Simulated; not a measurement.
# C: scans of the energy surface

This session takes C and sets out to compute the harmonic modes and trace the energy along mode 1.

Method: DFT r2SCAN, scalar-relativistic, plane waves, PAW.

2 further runs of the same task are left out: 2 set aside as unsound or not needed. Runs told in other sessions of the task aren't counted.

**1. The system as given**

The structure is orthorhombic, space group Fmmm (No. 69). The conventional cell has a = 2.456 Å, b = 4.254 Å, c = 7.124 Å, α = 90.00°, β = 90.00°, γ = 90.00°. C (site symmetry m2m) has 3 C at 1.42 Å in its first shell of neighbours.

As a file:

```
C
1.0
     1.22792    2.12676    0.00000
     1.22792   -2.12676    0.00000
     0.00000    0.00000   -7.12353
C
4
Direct
  0.16670 0.83330 0.00000
  0.66670 0.33330 0.50000
  0.83330 0.16670 0.00000
  0.33330 0.66670 0.50000
```

It is built from the cell relaxed beforehand with the same method (9.30 Å³/atom).

**2. The reference: the undisturbed cell on the scan's mesh**

input.yaml reads:

```yaml
crystal:
  lattice:
    - [1.2279212041, 2.1267565396, 0.0]
    - [1.2279212041, -2.1267565396, 0.0]
    - [0.0, 0.0, -7.1235273225]
  atoms:
    - { symbol: C, position: [0.1667039277, 0.8332960723, 0.0] }
    - { symbol: C, position: [0.6667039277, 0.3332960723, 0.5] }
    - { symbol: C, position: [0.8332960723, 0.1667039277, 0.0] }
    - { symbol: C, position: [0.3332960723, 0.6667039277, 0.5] }
basis:
  ecutwfc: 500
kpoints:
  mp_grid: { grid: [12, 12, 4] }
hamiltonian:
  xc: r2scan
scf:
  occupations: { method: gaussian, width: 0.05 }
output:
  forces: true
  stress: true
  eigenvalues: true
  write_density: true
  write_potential: true
  elf: true
  volumetric_format: npy
```

Run with:

```
$ dft run input.yaml --threads 2 --pin off --max-ram 5120MiB --backend cpu --events-out ev --progress --plain --runs-dir out
```

The log of the run:

```text
Warning: RAYON_NUM_THREADS=2 ignored (pool sized by the plan → 2); use --threads N
Engine: dft, aarch64-unknown-linux-gnu
Pseudopotentials: kind: paw
Pseudopotential: C, paw, valence charge 4, recommended cutoff 500 eV (meta_gga), C.paw
Functional definition: r2SCAN
  parameter k0 = 0.174
  parameter k1 = 0.065
  parameter a1 = 4.9479
  exchange = r2scan_x(k0 = k0, k1 = k1, a1 = a1)
  correlation = r2scan_c
Crystal: 4 atoms, lattice volume = 37.206 Å³
Basis set: ecut = 500 eV, 955 PW (Γ), exchange–correlation on 72×72×216 points (64 copies of the dense FFT grid, shifted against one another)
Bands: 12, of which v1, the nominal top of the filled ones, is band 8 counted from 1 (7 counted from 0)
Symmetry: 16 space group operations
Space group: Fmmm (ITA 69), of the structure as read, at distance tolerance 3.3e-5 Å
k-points: 129 of 576
Non-local potential: C, projectors of the file, l = 0: 2, l = 1: 2, l = 2: 1
PAW form: soft (Blöchl's): semilocal exchange-correlation on the pseudo side does not see the compensation charge
PAW frozen core: C, regenerated for the run's functional (the file was generated under x = pbe(κ = 0.804, μ = 0.2195149727645171), c = pbe(β = 0.06672455060314922))
PAW one-centre angular grid: C, 302 points (default); XC on 239 of its mesh's 2573 points in the sphere
Initial density: superposition of atomic densities (neutral atoms: chi_scale 0, normalization atom), corrected by the library's trained network
Initial wavefunctions: pseudopotential atomic-orbital guess
Functional: x = r2scan, c = r2scan; τ floored in thin density (d = 2e-4 eV/Å³)
SCF iter   1: F=—  HF=-1006.587262 eV  |F-HF|=—  |Δ(HF+E_count)|=         —  Δρ=7.45e-3  dr2=5.69e-3  dr2_τ=8.26e-1  ethr=1.77e-3  ⟨swp⟩=6.2  Hψ=8975  notcnv=0
preconditioner: auto → LDOS  [metal: Δε(μ)=0.004 eV  Ē_g=16.584 eV  σ=0.050 eV  W_gap=0.05  n_scr=4 (ndim 8)  ℏωp=24.4 eV  f_vac=0.046  D(μ)=0.31/eV (n_scr^D=2)  β→1.0]
SCF iter   2: F=—  HF=-1006.663235 eV  |F-HF|=—  |Δ(HF+E_count)|=   7.60e-2  Δρ=1.17e-3  dr2=1.80e-4  dr2_τ=1.39e-5  ethr=3.55e-5  ⟨swp⟩=2.0  Hψ=4128  notcnv=0
SCF iter   3: F=—  HF=-1006.663316 eV  |F-HF|=—  |Δ(HF+E_count)|=   8.10e-5  Δρ=2.52e-4  dr2=1.21e-5  dr2_τ=2.09e-6  ethr=1.12e-6  ⟨swp⟩=2.1  Hψ=2517  notcnv=0
SCF iter   4: F=—  HF=-1006.663314 eV  |F-HF|=—  |Δ(HF+E_count)|=   2.50e-6  Δρ=2.53e-5  dr2=6.93e-8  dr2_τ=9.63e-9  ethr=7.58e-8  ⟨swp⟩=2.6  Hψ=2571  notcnv=0
iter 5 did not close the SCF: its close was put off for the readings that it lacked (scf_convergence_deferred on its scf_iter line)
SCF iter   5: F=-1006.663314 eV  HF=-1006.663314 eV  |F-HF|=1.24e-9  |Δ(HF+E_count)|=   4.99e-8  Δρ=3.28e-6  dr2=2.31e-9  dr2_τ=2.27e-10  ethr=4.33e-10  ⟨swp⟩=2.4  Hψ=2488  notcnv=0
SCF iter   6: F=-1006.663314 eV  HF=-1006.663314 eV  |F-HF|=2.16e-11  |Δ(HF+E_count)|=   1.75e-9  Δρ=3.92e-7  dr2=4.23e-11  dr2_τ=2.43e-12  ethr=1.45e-11  ⟨swp⟩=5.4  Hψ=8726  notcnv=0
SCF 1 converged in 6 iterations: F = -1006.663314 eV  dr2 = 4.23e-11
SCF converged after 6 iterations
Free energy (F): -1006.663314 eV
Harris-Foulkes:  -1006.663314 eV  (|F-HF|=2.16e-11)
Internal energy: -1006.662920 eV  (E = F + TS)
E sigma→0 (E₀):  -1006.663117 eV
Entropy (-TS):   -0.000393 eV (-0.098 meV/atom)
Fermi energy:    6.381110 eV
--- Per-component energies (eV) ---
  E_band       = -54.262734
  E_kinetic    = 363.467604
  E_local      = -675.705093  (includes V_loc(G=0)·N_el)
  E_nonlocal   = 107.803125
  E_hartree    = 212.067058
  E_xc         = -188.847925
  E_vxc        = -261.611148  (∫ρ·V_xc dr)
  E_paw        = -403.516474  (= ΣΔE_a)
  E_vpaw       = -27.016008  (= ΣTr[D̂ρ^β])
  E_aug_tail   = 0.000021  (compensation charges beyond the density's cutoff)
  E_vtau       = 14.664502  (kinetic-family band-sum trace: ∫τ·v_τ [+ j·A + Jᵃ·Aᵃ] dr)
  E_ewald      = -421.832141
  E_core_change = -0.099095  (= ΣΔE_core)
  E_smearing   = -0.000393  (= −TS)
  E_closure    = -0.000000  (closes the sum)
  Σ components = -1006.663314   (vs F -1006.663314, Δ=0.00e0)
--- Forces (eV/Å), atoms counted from 1 ---
  atom   1  C      0.00000000    -0.01448998     0.00000000
  atom   2  C      0.00000000    -0.01448998     0.00000000
  atom   3  C      0.00000000     0.01448998     0.00000000
  atom   4  C      0.00000000     0.01448998     0.00000000
  max |Σ_I F_I| component: 1.67e-16 eV/Å
--- Stress (GPa, compression-positive) ---
        0.277012      -0.000000       0.000000
       -0.000000      -0.080591       0.000000
        0.000000       0.000000      -0.157393
  P = ⅓ Tr σ = 0.0130 GPa (0.130 kbar)
--- Band table (eV; the first three rows and the last of 129) ---
  k-point 0: bands = ["-14.5626", "-14.3794", "-2.4468", "-0.9711", "3.1262", "3.1426", "3.1463", "3.1492", "10.2949", "15.1195", "15.1281", "15.1495"]
  k-point 1: bands = ["-14.5367", "-14.4072", "-2.2585", "-1.2224", "3.1292", "3.1433", "3.1436", "3.1483", "10.9343", "14.7442", "15.1288", "15.1311"]
  k-point 2: bands = ["-14.4729", "-14.4729", "-1.7709", "-1.7709", "3.1362", "3.1362", "3.1459", "3.1459", "12.6101", "12.6101", "15.1386", "15.1386"]
  k-point 128: bands = ["-8.9490", "-8.9490", "-7.7148", "-7.7148", "-0.4686", "-0.4686", "3.8439", "3.8439", "8.1541", "8.1541", "14.1465", "14.1465"]
```

Wall time 3.6 s (2 threads of Arm Neoverse V2, shared host); peak memory 0.41 GiB.

Axes a, b and c in the maps are those of this run's conventional cell (a, b, c = 2.456, 4.254, 7.124 Å).

Density in a lattice plane of the grid's cell (edges 4.25 and 7.12 Å, at 0.000 of the third edge), which holds C.

Values in e/Å³, 12 rows by 8 columns:
```
0.77 0.90 0.76 0.26 0.09 0.26 0.76 0.90
0.11 0.12 0.11 0.06 0.03 0.06 0.11 0.12
0.02 0.02 0.03 0.02 0.02 0.02 0.03 0.02
0.03 0.06 0.11 0.12 0.11 0.12 0.11 0.06
0.10 0.26 0.76 0.90 0.77 0.90 0.76 0.26
0.15 0.51 1.67 1.90 2.07 1.90 1.67 0.51
0.10 0.26 0.76 0.90 0.77 0.90 0.76 0.26
0.03 0.06 0.11 0.12 0.11 0.12 0.11 0.06
0.02 0.02 0.03 0.02 0.02 0.02 0.03 0.02
0.11 0.12 0.11 0.06 0.03 0.06 0.11 0.12
0.77 0.90 0.76 0.26 0.09 0.26 0.76 0.90
2.07 1.89 1.67 0.51 0.15 0.51 1.67 1.89
```
Columns run along the first of these edges and rows up along the second, over one cell in 8 and 12 even steps from the bottom left corner. Atoms in the plane (fractional): C at (0.17, 0.00), C at (0.67, 0.50), C at (0.83, 0.00), C at (0.33, 0.50).

ELF in the same plane.

Ten even steps from '0' (0.01) to '9' (0.94):
```
97346410146437
87666300036667
55553100013555
11110000000111
00000000000000
00001111111000
00135555555310
00366678766630
01464379734641
01451069601541
01464379734641
00366678766630
00135555555310
00001111111000
00000000000000
11110000000111
55553100013555
87666300036667
97346410146437
97015410145107
```
Columns run along the first of these edges and rows up along the second, over one cell in 14 and 20 even steps from the bottom left corner. Atoms in the plane (fractional): C at (0.17, 0.00), C at (0.67, 0.50), C at (0.83, 0.00), C at (0.33, 0.50).

Both are smooth fields of the valence electrons: close to the nuclei they are not physical.

The highest ELF values outside the cores: 0.94 on the C–C line, 0.7 Å from C.

The cell is repeated 2 times, 4 atoms in all. The reference gives a free energy of -1006.6633 eV, pressure 0.01 GPa, largest force 0.014 eV/Å and gap on the mesh none (metal).

**3. Harmonic modes of this cell**

input.yaml: that of step 2 with these lines changed.

```diff
@@ -19,8 +19,8 @@
 output:
-  forces: true
-  stress: true
   eigenvalues: true
-  write_density: true
-  write_potential: true
-  elf: true
-  volumetric_format: npy
+phonons:
+  method: fd
+  supercell: [1, 1, 1]
+  amplitude: 0.02
+  eigenvectors: true
+  dielectric: false
```

Run with:

```
$ dft run input.yaml --threads 2 --pin off --max-ram 5120MiB --backend cpu --events-out ev --progress --plain --runs-dir out
```

The log of the run (excerpt; [...] marks lines left out):

```text
Warning: RAYON_NUM_THREADS=2 ignored (pool sized by the plan → 2); use --threads N
[...]
[... 3 set-up lines as earlier in the session ...]
[...]
Crystal: 4 atoms, lattice volume = 37.206 Å³
Basis set: ecut = 500 eV, 955 PW (Γ), exchange–correlation on 90×90×270 points (125 copies of the dense FFT grid, shifted against one another)
Bands: 12, of which v1, the nominal top of the filled ones, is band 8 counted from 1 (7 counted from 0)
[... 1 set-up line as earlier in the session ...]
k-points: 129 of 576
[...]
SCF iter   1: F=—  HF=-1006.587259 eV  |F-HF|=—  |Δ(HF+E_count)|=         —  Δρ=7.45e-3  dr2=5.69e-3  dr2_τ=8.26e-1  ethr=1.77e-3  ⟨swp⟩=6.2  Hψ=8975  notcnv=0
[...]
Symmetry: 2 space group operations
[...]
the harmonic batch is solved at displacements of 0.01 Å and a dr2 threshold of 1.0e-9 eV too, to whose constants those of the typed 0.02 Å and 1.0e-9 eV are held (scf.occupations.method, Limitations)
[...]
WARN: the harmonic batch is taken at displacements of 0.01 Å and a dr2 threshold of 1.0e-9 eV from here on, in place of the typed 0.02 Å and 1.0e-9 eV, a step that its levels, its solves or its constants may not bear out (scf.occupations.method, Limitations); of what is allowed (1 % of a [...]
  atom   1  C      0.00000000    -0.01448999    -0.00000000
  atom   2  C     -0.00000000    -0.01448999    -0.00000000
  atom   3  C      0.00000000     0.01448999     0.00000000
  atom   4  C     -0.00000000     0.01448999     0.00000000
[...]
--- Band table (eV; the first three rows and the last of 129) ---
  k-point 0: bands = ["-14.5626", "-14.3794", "-2.4468", "-0.9711", "3.1262", "3.1426", "3.1463", "3.1492", "10.2949", "15.1195", "15.1281", "15.1495"]
[...]
--- Phonons: 3 displaced members + reference (amplitude 0.00125 Å, Σ member SCF iterations 16) ---
  symmetry images taken by strict's conditions (phonons.symmetry_images: auto; settled by no image being taken that strict refuses)
  ASR residual: 1.289e-3 → 0.000e0 eV/Å²; symmetrization residual: 7.105e-15 eV/Å²
  largest component of a force at the reference: 1.4e-2 eV/Å
  ASR residual per site (eV/Å²): 1.29e-3 1.29e-3 1.29e-3 1.29e-3
  Γ frequencies (cm⁻¹): -20.90 0.00 0.00 0.00 32.20 69.84 884.98 888.53 1424.34 1444.31 1502.98 1508.56
  density of states and harmonic sums: on the 29×29×9 q-mesh, interpolated from the force constants of a 1×1×1 supercell (no non-analytic term)
  largest difference from the sums on the solved wave vectors: F 2.69e-1 eV, S 2.67e-4 and C_V 3.36e-4 eV/K
[...]
```

Wall time 2 min (2 threads of Arm Neoverse V2, shared host); peak memory 0.59 GiB.

The modes, lowest first (cm⁻¹, without the LO–TO term): 1: 21i, 2: 0, 3: 0, 4: 0, 5: 32, 6: 70, 7: 885, 8: 889, 9: 1424, 10: 1444, 11: 1503, 12: 1509. The cell doubles the primitive one, so its zone centre also holds the primitive cell's point q = (1/2, 1/2, 0). Three modes near zero are the rigid translations.

**4. Setting up freezing in a mode**

Mode 1 of the phonon run on this cell, counted from the lowest, is frozen in: each atom moves by x times its row below, so x is the largest displacement.

```
atom     ux      uy     uz
  C1  0.000   1.000  0.000
  C2  0.000  -1.000  0.000
  C3  0.000   1.000  0.000
  C4  0.000  -1.000  0.000
```

**5. x = -0.400 Å**

input.yaml reads:

```yaml
crystal:
  lattice:
    - [1.2279212041, 2.1267565396, 0.0]
    - [1.2279212041, -2.1267565396, 0.0]
    - [0.0, 0.0, -7.1235273225]
  atoms:
    - { symbol: C, position: [0.0726640147, 0.9273359853, 0.0] }
    - { symbol: C, position: [0.7607438407, 0.2392561593, 0.5] }
    - { symbol: C, position: [0.7392561593, 0.2607438407, 0.0] }
    - { symbol: C, position: [0.4273359853, 0.5726640147, 0.5] }
basis:
  ecutwfc: 500
kpoints:
  mp_grid: { grid: [12, 12, 4] }
hamiltonian:
  xc: r2scan
scf:
  occupations: { method: gaussian, width: 0.05 }
output:
  forces: true
  stress: true
  eigenvalues: true
```

Run with:

```
$ dft run input.yaml --threads 2 --pin off --max-ram 5120MiB --backend cpu --events-out ev --progress --plain --runs-dir out
```

The log of the run (excerpt; [...] marks lines left out):

```text
Warning: RAYON_NUM_THREADS=2 ignored (pool sized by the plan → 2); use --threads N
[...]
[... 3 set-up lines as earlier in the session ...]
[...]
Crystal: 4 atoms, lattice volume = 37.206 Å³
Basis set: ecut = 500 eV, 955 PW (Γ), exchange–correlation on 72×72×216 points (64 copies of the dense FFT grid, shifted against one another)
Bands: 12, of which v1, the nominal top of the filled ones, is band 8 counted from 1 (7 counted from 0)
Symmetry: 8 space group operations
Space group: Cmcm (ITA 63), of the structure as read, at distance tolerance 3.3e-5 Å
k-points: 129 of 576
[...]
SCF iter   1: F=—  HF=-1006.588436 eV  |F-HF|=—  |Δ(HF+E_count)|=         —  Δρ=7.40e-3  dr2=5.63e-3  dr2_τ=8.26e-1  ethr=1.77e-3  ⟨swp⟩=6.3  Hψ=8963  notcnv=0
[...]
SCF iter   6: F=-1006.664669 eV  HF=-1006.664669 eV  |F-HF|=1.78e-9  |Δ(HF+E_count)|=   1.00e-7  Δρ=6.54e-6  dr2=1.14e-8  dr2_τ=5.07e-10  ethr=6.25e-10  ⟨swp⟩=6.2  Hψ=7618  notcnv=0
[...]
SCF converged after 6 iterations
Free energy (F): -1006.664669 eV
[...]
E sigma→0 (E₀):  -1006.664278 eV
Entropy (-TS):   -0.000782 eV (-0.196 meV/atom)
Fermi energy:    6.375824 eV
[...]
--- Forces (eV/Å), atoms counted from 1 ---
  atom   1  C      0.00000000    -0.01510408     0.00000000
  atom   2  C      0.00000000    -0.01474332     0.00000000
  atom   3  C      0.00000000     0.01474332     0.00000000
  atom   4  C      0.00000000     0.01510408     0.00000000
[...]
--- Stress (GPa, compression-positive) ---
        0.065446       0.000000       0.000000
        0.000000       0.190399       0.000000
        0.000000       0.000000      -0.275015
  P = ⅓ Tr σ = -0.0064 GPa (-0.064 kbar)
--- Band table (eV; the first three rows and the last of 129) ---
  k-point 0: bands = ["-14.5635", "-14.3803", "-2.4471", "-0.9723", "3.1310", "3.1386", "3.1391", "3.1512", "10.2949", "15.1191", "15.1384", "15.1575"]
[...]
```

Wall time 2.9 s (2 threads of Arm Neoverse V2, shared host); peak memory 0.4 GiB.

**6. Point x = 0.300 Å**

input.yaml reads:

```yaml
crystal:
  lattice:
    - [1.2279212041, 2.1267565396, 0.0]
    - [1.2279212041, -2.1267565396, 0.0]
    - [0.0, 0.0, -7.1235273225]
  atoms:
    - { symbol: C, position: [0.2372338625, 0.7627661375, 0.0] }
    - { symbol: C, position: [0.5961739929, 0.4038260071, 0.5] }
    - { symbol: C, position: [0.9038260071, 0.0961739929, 0.0] }
    - { symbol: C, position: [0.2627661375, 0.7372338625, 0.5] }
basis:
  ecutwfc: 500
kpoints:
  mp_grid: { grid: [12, 12, 4] }
hamiltonian:
  xc: r2scan
scf:
  occupations: { method: gaussian, width: 0.05 }
output:
  forces: true
  stress: true
  eigenvalues: true
```

Run with:

```
$ dft run input.yaml --threads 2 --pin off --max-ram 5120MiB --backend cpu --events-out ev --progress --plain --runs-dir out
```

The log of the run (excerpt; [...] marks lines left out):

```text
[...]
SCF converged after 6 iterations
Free energy (F): -1006.664669 eV
[...]
E sigma→0 (E₀):  -1006.664294 eV
Entropy (-TS):   -0.000751 eV (-0.188 meV/atom)
Fermi energy:    6.376404 eV
[...]
--- Forces (eV/Å), atoms counted from 1 ---
  atom   1  C      0.00000000    -0.01468578     0.00000000
  atom   2  C      0.00000000    -0.01454247     0.00000000
  atom   3  C      0.00000000     0.01454247     0.00000000
  atom   4  C      0.00000000     0.01468578     0.00000000
[...]
--- Stress (GPa, compression-positive) ---
        0.194994       0.000000       0.000000
        0.000000       0.060683       0.000000
        0.000000       0.000000      -0.274570
  P = ⅓ Tr σ = -0.0063 GPa (-0.063 kbar)
--- Band table (eV; the first three rows and the last of 129) ---
  k-point 0: bands = ["-14.5635", "-14.3803", "-2.4471", "-0.9723", "3.1286", "3.1413", "3.1416", "3.1485", "10.2949", "15.1273", "15.1304", "15.1493"]
[...]
```

Wall time 2.9 s (2 threads of Arm Neoverse V2, shared host); peak memory 0.4 GiB.

**7. Point x = -0.200 Å**

input.yaml reads:

```yaml
crystal:
  lattice:
    - [1.2279212041, 2.1267565396, 0.0]
    - [1.2279212041, -2.1267565396, 0.0]
    - [0.0, 0.0, -7.1235273225]
  atoms:
    - { symbol: C, position: [0.1196839712, 0.8803160288, 0.0] }
    - { symbol: C, position: [0.7137238842, 0.2862761158, 0.5] }
    - { symbol: C, position: [0.7862761158, 0.2137238842, 0.0] }
    - { symbol: C, position: [0.3803160288, 0.6196839712, 0.5] }
basis:
  ecutwfc: 500
kpoints:
  mp_grid: { grid: [12, 12, 4] }
hamiltonian:
  xc: r2scan
scf:
  occupations: { method: gaussian, width: 0.05 }
output:
  forces: true
  stress: true
  eigenvalues: true
```

Run with:

```
$ dft run input.yaml --threads 2 --pin off --max-ram 5120MiB --backend cpu --events-out ev --progress --plain --runs-dir out
```

The log of the run (excerpt; [...] marks lines left out):

```text
Warning: RAYON_NUM_THREADS=2 ignored (pool sized by the plan → 2); use --threads N
[...]
[... 3 set-up lines as earlier in the session ...]
[...]
Crystal: 4 atoms, lattice volume = 37.206 Å³
Basis set: ecut = 500 eV, 955 PW (Γ), exchange–correlation on 72×72×216 points (64 copies of the dense FFT grid, shifted against one another)
Bands: 12, of which v1, the nominal top of the filled ones, is band 8 counted from 1 (7 counted from 0)
[... 2 set-up lines as earlier in the session ...]
k-points: 129 of 576
[...]
SCF iter   1: F=—  HF=-1006.588221 eV  |F-HF|=—  |Δ(HF+E_count)|=         —  Δρ=7.42e-3  dr2=5.65e-3  dr2_τ=8.26e-1  ethr=1.77e-3  ⟨swp⟩=6.3  Hψ=8990  notcnv=0
[...]
SCF iter   6: F=-1006.664372 eV  HF=-1006.664372 eV  |F-HF|=4.89e-10  |Δ(HF+E_count)|=   2.29e-8  Δρ=5.91e-6  dr2=8.14e-9  dr2_τ=3.32e-10  ethr=5.06e-10  ⟨swp⟩=2.8  Hψ=6324  notcnv=0
[...]
SCF converged after 6 iterations
Free energy (F): -1006.664372 eV
[...]
E sigma→0 (E₀):  -1006.664156 eV
Entropy (-TS):   -0.000432 eV (-0.108 meV/atom)
Fermi energy:    6.380100 eV
[...]
--- Forces (eV/Å), atoms counted from 1 ---
  atom   1  C      0.00000000    -0.01570585     0.00000000
  atom   2  C      0.00000000    -0.01260324     0.00000000
  atom   3  C      0.00000000     0.01260324     0.00000000
  atom   4  C      0.00000000     0.01570585     0.00000000
[...]
--- Stress (GPa, compression-positive) ---
        0.248959       0.000000       0.000000
        0.000000      -0.012340       0.000000
        0.000000       0.000000      -0.240931
  P = ⅓ Tr σ = -0.0014 GPa (-0.014 kbar)
--- Band table (eV; the first three rows and the last of 129) ---
  k-point 0: bands = ["-14.5633", "-14.3800", "-2.4470", "-0.9718", "3.1271", "3.1437", "3.1450", "3.1455", "10.2949", "15.1243", "15.1378", "15.1392"]
[...]
```

Wall time 2.9 s (2 threads of Arm Neoverse V2, shared host); peak memory 0.4 GiB.

**8. Point x = 0.100 Å**

input.yaml reads:

```yaml
crystal:
  lattice:
    - [1.2279212041, 2.1267565396, 0.0]
    - [1.2279212041, -2.1267565396, 0.0]
    - [0.0, 0.0, -7.1235273225]
  atoms:
    - { symbol: C, position: [0.190213906, 0.809786094, 0.0] }
    - { symbol: C, position: [0.6431939494, 0.3568060506, 0.5] }
    - { symbol: C, position: [0.8568060506, 0.1431939494, 0.0] }
    - { symbol: C, position: [0.309786094, 0.690213906, 0.5] }
basis:
  ecutwfc: 500
kpoints:
  mp_grid: { grid: [12, 12, 4] }
hamiltonian:
  xc: r2scan
scf:
  occupations: { method: gaussian, width: 0.05 }
output:
  forces: true
  stress: true
  eigenvalues: true
```

Run with:

```
$ dft run input.yaml --threads 2 --pin off --max-ram 5120MiB --backend cpu --events-out ev --progress --plain --runs-dir out
```

The log of the run (excerpt; [...] marks lines left out):

```text
Warning: RAYON_NUM_THREADS=2 ignored (pool sized by the plan → 2); use --threads N
[...]
[... 3 set-up lines as earlier in the session ...]
[...]
Crystal: 4 atoms, lattice volume = 37.206 Å³
Basis set: ecut = 500 eV, 955 PW (Γ), exchange–correlation on 72×72×216 points (64 copies of the dense FFT grid, shifted against one another)
Bands: 12, of which v1, the nominal top of the filled ones, is band 8 counted from 1 (7 counted from 0)
[... 2 set-up lines as earlier in the session ...]
k-points: 129 of 576
[...]
SCF iter   1: F=—  HF=-1006.587634 eV  |F-HF|=—  |Δ(HF+E_count)|=         —  Δρ=7.45e-3  dr2=5.68e-3  dr2_τ=8.26e-1  ethr=1.77e-3  ⟨swp⟩=6.3  Hψ=9024  notcnv=0
[...]
SCF iter   6: F=-1006.663667 eV  HF=-1006.663667 eV  |F-HF|=2.41e-10  |Δ(HF+E_count)|=   9.34e-9  Δρ=2.05e-6  dr2=9.40e-10  dr2_τ=2.12e-10  ethr=2.80e-10  ⟨swp⟩=2.7  Hψ=6195  notcnv=0
[...]
SCF converged after 6 iterations
Free energy (F): -1006.663667 eV
[...]
E sigma→0 (E₀):  -1006.663469 eV
Entropy (-TS):   -0.000396 eV (-0.099 meV/atom)
Fermi energy:    6.380921 eV
[...]
--- Forces (eV/Å), atoms counted from 1 ---
  atom   1  C      0.00000000    -0.01276259     0.00000000
  atom   2  C      0.00000000    -0.01597804     0.00000000
  atom   3  C      0.00000000     0.01597804     0.00000000
  atom   4  C      0.00000000     0.01276259     0.00000000
[...]
--- Stress (GPa, compression-positive) ---
        0.270145       0.000000       0.000000
        0.000000      -0.061251       0.000000
        0.000000       0.000000      -0.183902
  P = ⅓ Tr σ = 0.0083 GPa (0.083 kbar)
--- Band table (eV; the first three rows and the last of 129) ---
  k-point 0: bands = ["-14.5628", "-14.3796", "-2.4469", "-0.9713", "3.1264", "3.1434", "3.1456", "3.1480", "10.2949", "15.1207", "15.1311", "15.1462"]
[...]
```

It took 2.9 s on 2 threads of Arm Neoverse V2, shared host; peak memory 0.4 GiB.

(Continued in part 2 of 2.)
